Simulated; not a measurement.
# VPt3: guest atoms put in, part 2 of 3

This session takes VPt3 and sets out to test it as a host for H.

DFT PBE, scalar-relativistic, plane waves, PAW. Earlier steps stand in the parts before.

### Step 7. The output, continued: 2 H put on empty site 1 of 1 host cells, relaxed

Output, continued:

```text
SCF iter  10: F=-40513.339967 eV  HF=-40513.339967 eV  |F-HF|=7.28e-12  |Δ(HF+E_count)|=  7.28e-12  Δρ=6.29e-8 (↑6.29e-8 ↓1.85e-8)  dr2=6.37e-12  dr2_m=3.76e-13  M=2.057 μB ∫|m|=2.242 μB  ethr=1.00e-12  ⟨swp⟩=1.8  Hψ=19241  notcnv=0
SCF 3 converged in 10 iterations: F = -40513.339967 eV  dr2 = 6.37e-12
relax step   3: F+E_penalty+E_count = -40513.33996728 eV  Δ(F+E_penalty+E_count) = +1.624e-5 eV  max|allowed force component| = 1.912e-3 eV/Å  Δτ_max = 0.0004 Å  P = -0.006 GPa  Ω = 67.137 Å³  energy of the carried Pulay correction = -3.155e-5 eV  (10 SCF iters, accepted)
Crystal: 6 atoms, lattice volume = 67.138 Å³
iter 1 solved again at ethr=4.23e-10 eV; its pass at ethr=3.10e-3 eV (dr2=2.92e-7 eV) is discarded
SCF iter   1: F=—  HF=-40513.339968 eV  |F-HF|=—  |Δ(HF+E_count)|=         —  Δρ=1.41e-5 (↑1.41e-5 ↓1.29e-5)  dr2=2.91e-7  dr2_m=2.36e-8  M=2.057 μB ∫|m|=2.242 μB  β_m=0.65  ethr=4.23e-10  ⟨swp⟩=2.1  Hψ=34178  notcnv=0
spin=Collinear: Kerker preconditioning applied to the charge; magnetization (m = ρ↑ − ρ↓) channel mixes plain (no charge-response kernel on spin).
SCF iter   2: F=—  HF=-40513.339968 eV  |F-HF|=—  |Δ(HF+E_count)|=   4.24e-8  Δρ=6.27e-6 (↑6.27e-6 ↓6.04e-6)  dr2=1.04e-7  dr2_m=1.09e-9  M=2.057 μB ∫|m|=2.242 μB  β_m=0.49  ethr=4.22e-10  ⟨swp⟩=2.1  Hψ=11387  notcnv=0
SCF iter   3: F=—  HF=-40513.339968 eV  |F-HF|=—  |Δ(HF+E_count)|=   9.76e-9  Δρ=3.60e-6 (↑3.40e-6 ↓3.60e-6)  dr2=2.33e-8  dr2_m=3.78e-10  M=2.057 μB ∫|m|=2.242 μB  β_m=0.61  ethr=1.51e-10  ⟨swp⟩=2.3  Hψ=12272  notcnv=0
SCF iter   4: F=—  HF=-40513.339968 eV  |F-HF|=—  |Δ(HF+E_count)|=  9.97e-10  Δρ=1.65e-6 (↑1.57e-6 ↓1.65e-6)  dr2=6.17e-9  dr2_m=9.80e-11  M=2.057 μB ∫|m|=2.242 μB  β_m=0.77  ethr=3.37e-11  ⟨swp⟩=1.7  Hψ=10277  notcnv=0
SCF iter   5: F=—  HF=-40513.339968 eV  |F-HF|=—  |Δ(HF+E_count)|=  7.64e-10  Δρ=4.51e-7 (↑4.51e-7 ↓3.97e-7)  dr2=7.29e-10  dr2_m=5.63e-12  M=2.057 μB ∫|m|=2.242 μB  β_m=0.87  ethr=8.94e-12  ⟨swp⟩=2.0  Hψ=12242  notcnv=0
SCF iter   6: F=—  HF=-40513.339968 eV  |F-HF|=—  |Δ(HF+E_count)|=  3.49e-10  Δρ=4.78e-7 (↑4.78e-7 ↓1.06e-7)  dr2=1.19e-10  dr2_m=3.58e-11  M=2.057 μB ∫|m|=2.242 μB  β_m=0.86  ethr=1.06e-12  ⟨swp⟩=2.0  Hψ=15212  notcnv=0
SCF iter   7: F=—  HF=-40513.339968 eV  |F-HF|=—  |Δ(HF+E_count)|=  1.16e-10  Δρ=2.20e-7 (↑2.20e-7 ↓3.36e-8)  dr2=4.17e-11  dr2_m=7.42e-12  M=2.057 μB ∫|m|=2.242 μB  β_m=0.93  ethr=1.00e-12  ⟨swp⟩=1.6  Hψ=9110  notcnv=0
SCF iter   8: F=—  HF=-40513.339968 eV  |F-HF|=—  |Δ(HF+E_count)|=  1.02e-10  Δρ=4.45e-7 (↑4.45e-7 ↓1.40e-7)  dr2=3.67e-10  dr2_m=1.65e-11  M=2.057 μB ∫|m|=2.242 μB  β_m=0.96  ethr=1.00e-12  ⟨swp⟩=1.5  Hψ=8974  notcnv=0
SCF iter   9: F=-40513.339968 eV  HF=-40513.339968 eV  |F-HF|=0.00e0  |Δ(HF+E_count)|=  4.37e-11  Δρ=2.88e-8 (↑2.88e-8 ↓1.26e-8)  dr2=1.80e-12  dr2_m=5.34e-14  M=2.057 μB ∫|m|=2.242 μB  ethr=1.00e-12  ⟨swp⟩=2.0  Hψ=21296  notcnv=0
SCF 4 converged in 9 iterations: F = -40513.339968 eV  dr2 = 1.80e-12
relax step   4: F+E_penalty+E_count = -40513.33996760 eV  Δ(F+E_penalty+E_count) = -3.214e-7 eV  max|allowed force component| = 1.269e-3 eV/Å  Δτ_max = 0.0005 Å  P = -0.007 GPa  Ω = 67.138 Å³  energy of the carried Pulay correction = -3.297e-5 eV  (9 SCF iters, accepted)
Initial wavefunctions: pseudopotential atomic-orbital guess (no wavefunctions were taken with the density)
iter 1 solved again at ethr=3.94e-8 eV; its pass at ethr=3.10e-3 eV (dr2=2.72e-5 eV) is discarded
SCF iter   1: F=—  HF=-40513.339999 eV  |F-HF|=—  |Δ(HF+E_count)|=         —  Δρ=1.20e-6 (↑1.20e-6 ↓1.14e-6)  dr2=6.07e-10  dr2_m=1.40e-10  M=2.057 μB ∫|m|=2.242 μB  β_m=0.65  ethr=3.94e-8  ⟨swp⟩=3.5  Hψ=50067  notcnv=0
eigensolver tolerance schedule: the retry pair's looser diagonalisation over-reported the residual by 44820.04 of it (diagonalisation noise at 1.32 of the residual, at the tolerance the schedule requests for it); recorded, not acted on — ethr = c·dr2/N_el stays at c = 1.0e-1
spin=Collinear: Kerker preconditioning applied to the charge; magnetization (m = ρ↑ − ρ↓) channel mixes plain (no charge-response kernel on spin).
SCF iter   2: F=—  HF=-40513.340000 eV  |F-HF|=—  |Δ(HF+E_count)|=   8.49e-7  Δρ=4.76e-7 (↑4.71e-7 ↓4.76e-7)  dr2=1.64e-10  dr2_m=2.88e-11  M=2.057 μB ∫|m|=2.242 μB  β_m=0.48  ethr=1.00e-12  ⟨swp⟩=3.1  Hψ=20762  notcnv=0
SCF iter   3: F=-40513.340000 eV  HF=-40513.340000 eV  |F-HF|=1.16e-10  |Δ(HF+E_count)|=  5.09e-11  Δρ=4.86e-7 (↑4.86e-7 ↓2.62e-7)  dr2=1.99e-10  dr2_m=2.58e-11  M=2.057 μB ∫|m|=2.242 μB  ethr=1.00e-12  ⟨swp⟩=2.3  Hψ=26085  notcnv=0
SCF 5 converged in 3 iterations: F = -40513.340000 eV  dr2 = 1.99e-10
relax step   5: F+E_penalty+E_count = -40513.33999983 eV  Δ(F+E_penalty+E_count) = -3.223e-5 eV  max|allowed force component| = 1.272e-3 eV/Å  Δτ_max = 0.0000 Å  P = -0.007 GPa  Ω = 67.138 Å³  stress off target by 1.57e-2 GPa  SCF on the basis re-selected at this cell (its energy is not comparable with the rows above)  (3 SCF iters)
basis re-selected at this cell: Δ(F+E_penalty+E_count) = -3.223e-5 eV, ΔP = -0.000 GPa vs the last step (what re-selecting the basis moved, of the pressure what is left beyond the Pulay correction that the steps carried, after the strain that the cell walked since its last selection, with what the two solves' SCF thresholds leave and, on support functions, any second-order correction that the steps lacked; it is no measure of the basis error at this ecutwfc). This SCF's stress stands 1.57e-2 GPa from its target on what of the cell is left free (relax.cell.stress_tol is 1.20e-1 GPa) and its largest allowed force component is 1.27e-3 eV/Å (relax.f_tol is 2.50e-2 eV/Å): within both
SCF converged after 3 iterations
Magnetization: 2.0570 μB (35.5285 up, 33.4715 down)
Absolute magnetization: 2.2486 μB (∫|ρ↑−ρ↓|, with the PAW one-centre terms)
Spin contamination: 0.1019 ħ² per cell (⟨S²⟩ above its minimum at these occupations)
Per-site moments (μB) at R_I (Å): [(1.593675471246159, 0.9197908003431815), (-0.012856589457302272, 0.7835921179684197), (0.021003773696043015, 0.8344239710899909), (0.021003773696042928, 0.8344239710899909), (-0.0007206228663475174, 0.7835921179684197), (-0.0007206228663476676, 0.7835921179684199)]
Free energy (F): -40513.340000 eV
Harris-Foulkes:  -40513.340000 eV  (|F-HF|=1.16e-10)
Internal energy: -40513.320112 eV  (E = F + TS)
E sigma→0 (E₀):  -40513.330056 eV
Entropy (-TS):   -0.019887 eV (-3.315 meV/atom)
Fermi energy:    19.983345 eV
--- Per-component energies (eV) ---
  E_band       = -683.668747
  E_kinetic    = 2275.015161
  E_local      = -5876.533617  (includes V_loc(G=0)·N_el)
  E_nonlocal   = 558.577855
  E_hartree    = 2261.002844
  E_xc         = -933.771370
  E_vxc        = -1097.223244  (∫ρ·V_xc dr)
  E_paw        = -29476.824828  (= ΣΔE_a)
  E_vpaw       = -1065.510003  (= ΣTr[D̂ρ^β])
  E_aug_tail   = -0.000805  (compensation charges beyond the density's cutoff)
  E_ewald      = -9320.785353
  E_smearing   = -0.019887  (= −TS)
  E_closure    = 0.000000  (closes the sum)
  Σ components = -40513.340000   (vs F -40513.340000, Δ=0.00e0)
--- Forces (eV/Å), atoms counted from 1 ---
  atom   1  V      0.00000000     0.00000000     0.00000000
  atom   2  Pt    -0.00000000     0.00000000     0.00000000
  atom   3  Pt     0.00000000    -0.00000000     0.00000000
  atom   4  Pt     0.00000000    -0.00000000     0.00000000
  atom   5  H      0.00000000     0.00000000     0.00127235
  atom   6  H      0.00000000     0.00000000    -0.00127235
  max |Σ_I F_I| component: 4.86e-17 eV/Å
--- Stress (GPa, compression-positive) ---
       -0.002944       0.000000       0.000000
        0.000000      -0.002944       0.000000
       -0.000000      -0.000000      -0.015704
  P = ⅓ Tr σ = -0.0072 GPa (-0.072 kbar)
--- Band table (eV; the first three rows and the last of 204) ---
  k-point 0 ↑: bands = ["-79.0109", "-78.9955", "-78.6134", "-45.4735", "-33.4221", "-33.4221", "-33.2545", "-33.2545", "-33.1846", "-33.0719", "-32.9584", "-32.7724", "-32.7724", "-19.3391", "-19.2917", "-19.2917", "7.8311", "10.5492", "12.8722", "13.6579", "15.1768", "15.1768", "15.4465", "15.5585", "15.5585", "16.5903", "17.1166", "17.1655", "17.1655", "17.4670", "17.8782", "19.0304", "19.3532", "20.1279", "20.1730", "20.4026", "20.4026", "20.9089", "24.4338", "25.3042", "25.3240", "25.4377", "25.4377"]
  k-point 1 ↑: bands = ["-79.0101", "-78.9962", "-78.6134", "-45.4735", "-33.4266", "-33.4044", "-33.2727", "-33.2526", "-33.1774", "-33.0759", "-32.9617", "-32.7728", "-32.7704", "-19.3392", "-19.2929", "-19.2920", "8.0516", "10.7102", "13.0398", "13.7850", "14.9218", "15.2992", "15.3488", "15.5522", "15.5923", "16.6854", "16.9818", "17.0026", "17.1936", "17.4736", "17.6978", "19.0506", "19.0810", "19.0951", "20.0091", "20.3580", "20.6402", "21.7696", "23.1960", "23.9653", "24.8992", "25.9714", "25.9788"]
  k-point 2 ↑: bands = ["-79.0082", "-78.9981", "-78.6135", "-45.4735", "-33.4378", "-33.3578", "-33.3205", "-33.2477", "-33.1576", "-33.0862", "-32.9715", "-32.7741", "-32.7656", "-19.3392", "-19.2953", "-19.2927", "8.6798", "11.1756", "13.5041", "14.0787", "14.3757", "14.6777", "15.4709", "15.6125", "16.0379", "16.5219", "16.8348", "16.8746", "17.0694", "17.2574", "17.2848", "18.2471", "18.9178", "19.1627", "19.6412", "20.1715", "20.2160", "21.5460", "23.5263", "23.7304", "24.1159", "24.2553", "24.8721"]
  k-point 101 ↓: bands = ["-78.9947", "-78.9795", "-78.6220", "-43.6317", "-33.3998", "-33.3998", "-33.2230", "-33.2230", "-33.1073", "-33.0715", "-33.0552", "-32.7797", "-32.7797", "-17.5494", "-17.4535", "-17.4535", "8.9807", "9.6451", "13.8111", "13.9668", "13.9668", "14.1287", "14.2043", "16.2624", "16.5452", "17.0115", "17.3010", "17.3010", "17.9814", "18.5180", "18.5180", "19.0894", "19.4437", "20.7974", "20.7974", "21.5750", "21.5750", "21.6343", "21.6412", "22.3748", "25.6491", "26.2365", "26.7218"]
--- Relaxed structure (4 steps of the walk, 3 accepted, 1 SCFs on fresh bases) ---
  F+E_penalty+E_count = -40513.33999983 eV   max|allowed force component| = 1.272e-3 eV/Å   (the final SCF, on the basis selected at the relaxed cell)
  cell:  # Å, volume = 67.1385 Å³
    - [-2.016098068160655, 2.016098068160655, 4.129413135300852]
    - [2.016098068160655, -2.016098068160655, 4.129413135300852]
    - [2.016098068160655, 2.016098068160655, -4.129413135300852]
  atoms:
    - { symbol: V, position: [0.9999999999999998, 0.9999999999999998, 0.9999999999999999] }
    - { symbol: Pt, position: [0.4999999999999999, 0.4999999999999999, 8.255962212251464e-35] }
    - { symbol: Pt, position: [0.7499999999999999, 0.24999999999999994, 0.49999999999999994] }
    - { symbol: Pt, position: [0.24999999999999994, 0.7499999999999999, 0.49999999999999994] }
    - { symbol: H, position: [0.26998943997127817, 0.26998943997127817, 8.771928561409184e-35] }
    - { symbol: H, position: [0.7300105600287217, 0.7300105600287217, 1.712278816003736e-34] }
--- Löwdin populations: 6 sites ---
  site symbol       q [e]    m [muB]
     0      V     12.5579     2.0787
     1     Pt     17.9669    -0.0433
     2     Pt     17.8359     0.0140
     3     Pt     17.8359     0.0140
     4      H      1.0823    -0.0135
     5      H      1.0823    -0.0135
  spilling = 0.009260 (of n_electrons = 69.000000)
```

It took 1.9 min on 2 threads of Arm Neoverse V1, shared host; peak memory 0.71 GiB.

Step by step:

```tsv
step	energy from step 1 (eV/cell)	largest force component (eV/Å)	pressure (GPa)	volume (Å³)
1	0.0000	0.0014	0.11	67.10
2x	0.0001	0.0034	-0.17	67.19
3	0.0000	0.0019	-0.01	67.14
4	0.0000	0.0013	-0.01	67.14
5	0.0000	0.0013	-0.01	67.14
```

Step 1 is the start. Step 5 repeats the geometry before on a plane-wave basis chosen anew for that cell, so the energy can jump there without any move; the table keeps such jumps. 1 step was tried and not accepted (marked x).

| input's cell | before | after | change |
| --- | --- | --- | --- |
| a (Å) | 5.018 | 5.018 | +0.0 % |
| b (Å) | 5.018 | 5.018 | +0.0 % |
| c (Å) | 5.018 | 5.018 | +0.0 % |
| γ (°) | 69.23 | 69.25 | +0.01° |
| volume (Å³/atom) | 11.18 | 11.19 | +0.1 % |

By site:

```tsv
atom	moment in the atom's sphere (μB)	Löwdin electrons
V1	1.59	12.56
Pt2	-0.01	17.97
Pt3	0.02	17.84
Pt4	0.02	17.84
H5	0.00	1.08
H6	0.00	1.08
```

The Löwdin counts miss 0.64 of the 69 electrons, which the atomic orbitals do not span, so they are no charges.

(Part 2 of 3 ends here.)
